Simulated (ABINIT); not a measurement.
# Si2Ru (Fm-3m) in ABINIT: single point with PBEsol

Aim: the single point of Si2Ru with PBEsol.

Program: ABINIT 10.8.3 (patched build). These are calculated values, not measurements. Logs are shortened: lines on timing, memory, paths and dates and some standing lists are left out, and cuts for length are marked. The log counts tension as positive stress, the text compression.

## (1) The undisturbed crystal

The structure is cubic, space group Fm-3m (No. 225). Conventional cell: a = 5.683 Å, b = 5.683 Å, c = 5.683 Å, α = 90.00°, β = 90.00°, γ = 90.00°. Ru (site symmetry m-3m) has 8 Si at 2.46 Å as nearest neighbours. Si (site symmetry -43m) has 4 Ru at 2.46 Å as nearest neighbours.

The cell comes from a database or a generator and needn't be the stable form of this composition.

## (2) Single point, PBEsol (cell stretched)

File run.abi:

```
pp_dirpath "./"
pseudos "Ru.GGA_PBE-dft.xml, Si.GGA_PBE-dft.xml"

acell 7.6932140993 7.6932140993 7.6932140993
rprim
     0.0000000000     0.7071067812     0.7071067812
     0.7071067812     0.0000000000     0.7071067812
     0.7071067812     0.7071067812     0.0000000000
ntypat 2
znucl 44 14
natom 3
typat 1 2 2
xred
     0.0000000000     0.0000000000     0.0000000000
     0.7500000000     0.7500000000     0.7500000000
     0.2500000000     0.2500000000     0.2500000000
chkprim 0
chksymtnons 0
tolsym 1.0e-6

ecut 380.959407 eV
pawecutdg 28.0
pawxcdev 0
pawovlp 30

kptopt 1
ngkpt 6 6 6
nshiftk 1
shiftk 0.0 0.0 0.0

ixc -116133

nband 16
occopt 3
tsmear 0.05 eV

nstep 100
tolvrs 1.0e-9

iomode 3
prtwf 0
prtden 0
prteig 0
prtebands 0
enunit 1
```

Potentials or basis: unnamed-code PAW PBE default generated set, frozen core.

The run is started by

```
$ abinit run.abi > log 2>&1
```

run.abo:

```text
[... set-up lines left out ...]
 ETOT  1  -103.53844340706    -1.035E+02 2.926E-01 1.025E+01
 ETOT  2  -103.71993015029    -1.815E-01 1.424E-02 1.720E+01
 ETOT  3  -103.66320799715     5.672E-02 4.963E-03 2.348E-01
 ETOT  4  -103.66391664596    -7.086E-04 1.193E-02 1.974E-01
 ETOT  5  -103.66332747016     5.892E-04 5.135E-04 2.737E-03
 ETOT  6  -103.66333580489    -8.335E-06 1.608E-03 1.320E-03
 ETOT  7  -103.66333609939    -2.945E-07 4.216E-03 3.354E-04
 ETOT  8  -103.66333516100     9.384E-07 1.991E-03 1.312E-06
 ETOT  9  -103.66333518416    -2.316E-08 1.254E-04 8.431E-07
 ETOT 10  -103.66333518132     2.837E-09 8.956E-05 2.196E-08
 ETOT 11  -103.66333518131     1.562E-11 1.752E-05 3.174E-11

 At SCF step   11       nres2   =  3.17E-11 < tolvrs=  1.00E-09 =>converged.

 Cartesian components of stress tensor (hartree/bohr^3)
  sigma(1 1)=  3.49960333E-04  sigma(3 2)=  0.00000000E+00
  sigma(2 2)=  3.49960333E-04  sigma(3 1)=  0.00000000E+00
  sigma(3 3)=  3.49960333E-04  sigma(2 1)=  0.00000000E+00

--- !ResultsGS
iteration_state: {dtset: 1, }
comment   : Summary of ground state results
lattice_vectors:
- [  0.0000000,   5.4399239,   5.4399239, ]
- [  5.4399239,   0.0000000,   5.4399239, ]
- [  5.4399239,   5.4399239,   0.0000000, ]
lattice_lengths: [   7.69321,    7.69321,    7.69321, ]
lattice_angles: [ 60.000,  60.000,  60.000, ] # degrees, (23, 13, 12)
lattice_volume:   3.2196485E+02
convergence: {deltae:  1.562E-11, res2:  3.174E-11, residm:  1.752E-05, diffor: null, }
etotal    :  -1.03663335E+02
entropy   :   0.00000000E+00
fermie    :   3.13213828E-01
cartesian_stress_tensor: # hartree/bohr^3
- [  3.49960333E-04,   0.00000000E+00,   0.00000000E+00, ]
- [  0.00000000E+00,   3.49960333E-04,   0.00000000E+00, ]
- [  0.00000000E+00,   0.00000000E+00,   3.49960333E-04, ]
pressure_GPa:  -1.0296E+01
xred      :
- [  0.0000E+00,   0.0000E+00,   0.0000E+00, Ru]
- [  7.5000E-01,   7.5000E-01,   7.5000E-01, Si]
- [  2.5000E-01,   2.5000E-01,   2.5000E-01, Si]
cartesian_forces: # hartree/bohr
- [ -1.03120516E-30,  -0.00000000E+00,  -0.00000000E+00, ]
- [ -2.57801290E-31,  -1.54680774E-30,   3.09361548E-30, ]
- [  1.28900645E-30,   1.54680774E-30,  -3.09361548E-30, ]
force_length_stats: {min:   1.03120516E-30, max:   3.69115274E-30, mean:   2.73023984E-30, }
...

 Integrated electronic density in atomic spheres:
 ------------------------------------------------
 Atom  Sphere_radius  Integrated_density
    1        2.63806         15.60769941
    2        2.63806          3.49474072
    3        2.63806          3.49474072

================================================================================

 ----iterations are completed or convergence reached----

 Mean square residual over all n,k,spin=   23.861E-08; max=  17.522E-06
 reduced coordinates (array xred) for    3 atoms
       0.000000000000      0.000000000000      0.000000000000
       0.750000000000      0.750000000000      0.750000000000
       0.250000000000      0.250000000000      0.250000000000
 rms dE/dt=  1.0863E-29; max dE/dt=  8.4145E-30; dE/dt below (all hartree)
    1       0.000000000000      0.000000000000      0.000000000000
    2      -0.000000000000     -0.000000000000      0.000000000000
    3       0.000000000000      0.000000000000     -0.000000000000

 cartesian coordinates (angstrom) at end:
    1      0.00000000000000     0.00000000000000     0.00000000000000
    2      4.31802559978785     4.31802559978785     4.31802559978785
    3      1.43934186659595     1.43934186659595     1.43934186659595

 cartesian forces (hartree/bohr) at end:
    1     -0.00000000000000    -0.00000000000000    -0.00000000000000
    2     -0.00000000000000    -0.00000000000000     0.00000000000000
    3      0.00000000000000     0.00000000000000    -0.00000000000000
 frms,max,avg= 1.7229666E-30 3.0936155E-30   0.000E+00  0.000E+00  0.000E+00 h/b

 cartesian forces (eV/Angstrom) at end:
    1     -0.00000000000000    -0.00000000000000    -0.00000000000000
    2     -0.00000000000000    -0.00000000000000     0.00000000000000
    3      0.00000000000000     0.00000000000000    -0.00000000000000
 frms,max,avg= 8.8598505E-29 1.5908010E-28   0.000E+00  0.000E+00  0.000E+00 e/A
 length scales=  7.693214099300  7.693214099300  7.693214099300 bohr
              =  4.071073577185  4.071073577185  4.071073577185 angstroms
 Fermi (or HOMO) energy (eV) =   8.52298   Average Vxc (eV)= -11.39554
 Eigenvalues (   eV  ) for nkpt=  16  k points:
 kpt#   1, nband= 16, wtk=  0.00463, kpt=  0.0000  0.0000  0.0000 (reduced coord)
 -63.52721  -33.61911  -33.61911  -33.61911   -3.15649    3.85955    3.85955    3.85955
   6.53782    6.53782    6.99095   12.87480   12.87482   12.89497   12.96578   12.96582
 prteigrs : prtvol=0 or 1, do not print more k-points.

--- !EnergyTerms
iteration_state     : {dtset: 1, }
comment             : Components of total free energy in Hartree
kinetic             :  2.19965718089419E+01
hartree             :  2.95582518253837E+01
xc                  : -1.10265265793190E+01
Ewald energy        : -7.17200910565818E+01
psp_core            :  3.22834924680127E+00
local_psp           : -8.42916061703851E+01
PAW spherical_terms :  8.59244443895395E+00
internal            : -1.03662606486205E+02
'-kT*entropy'       : -7.28283077892917E-04
total_energy        : -1.03663334769283E+02
total_energy_eV     : -2.82082304195339E+03
...

--- !EnergyTermsDC
iteration_state     : {dtset: 1, }
comment             : '"Double-counting" decomposition of free energy'
band_energy         : -9.44211805767484E+00
Ewald energy        : -7.17200910565818E+01
psp_core            :  3.22834924680127E+00
xc_dc               : -2.83082345503090E+01
PAW spherical_terms :  2.57948751953370E+00
internal            : -1.03662606898231E+02
'-kT*entropy'       : -7.28283077892917E-04
total_energy_dc     : -1.03663335181309E+02
total_energy_dc_eV  : -2.82082305316518E+03
...

--- !EnergyTermsWithPAWCore
iteration_state     : {dtset: 1, }
comment             : 'Components of total free energy, including PAW core contributions'
Total energy        : -5.00356029188904E+03
Total energy DC     : -5.00356029230106E+03
Total energy (eV)   : -1.36153811707646E+05
Total energy DC (eV): -1.36153811718858E+05
...

 Cartesian components of stress tensor (hartree/bohr^3)
  sigma(1 1)=  3.49960333E-04  sigma(3 2)=  0.00000000E+00
  sigma(2 2)=  3.49960333E-04  sigma(3 1)=  0.00000000E+00
  sigma(3 3)=  3.49960333E-04  sigma(2 1)=  0.00000000E+00

-Cartesian components of stress tensor (GPa)         [Pressure= -1.0296E+01 GPa]
- sigma(1 1)=  1.02961885E+01  sigma(3 2)=  0.00000000E+00
- sigma(2 2)=  1.02961885E+01  sigma(3 1)=  0.00000000E+00
- sigma(3 3)=  1.02961885E+01  sigma(2 1)=  0.00000000E+00

== END DATASET(S) ==============================================================
================================================================================

 -outvars: echo values of variables after computation  --------
            acell      7.6932140993E+00  7.6932140993E+00  7.6932140993E+00 Bohr
           etotal     -1.0366333518E+02
            fcart     -1.0312051591E-30 -0.0000000000E+00 -0.0000000000E+00
                      -2.5780128977E-31 -1.5468077386E-30  3.0936154772E-30
                       1.2890064489E-30  1.5468077386E-30 -3.0936154772E-30
            rprim      0.0000000000E+00  7.0710678120E-01  7.0710678120E-01
                       7.0710678120E-01  0.0000000000E+00  7.0710678120E-01
                       7.0710678120E-01  7.0710678120E-01  0.0000000000E+00
           strten      3.4996033302E-04  3.4996033302E-04  3.4996033302E-04
                       0.0000000000E+00  0.0000000000E+00  0.0000000000E+00
           xangst      0.0000000000E+00  0.0000000000E+00  0.0000000000E+00
                       4.3180255998E+00  4.3180255998E+00  4.3180255998E+00
                       1.4393418666E+00  1.4393418666E+00  1.4393418666E+00
             xred      0.0000000000E+00  0.0000000000E+00  0.0000000000E+00
                       7.5000000000E-01  7.5000000000E-01  7.5000000000E-01
                       2.5000000000E-01  2.5000000000E-01  2.5000000000E-01
 Calculation completed.
```

Wall time 56 s (1 thread of Arm Neoverse V1, shared host); peak memory 0.22 GiB.

Results:

* Free energy: -2820.8231 eV
* Pressure: -10.3 GPa
* Band gap on the k mesh: none (metal or under the smearing width)

Caveat: the PAW data sets were made with another functional, which shifts forces and pressure a little; the atomic spheres overlap.
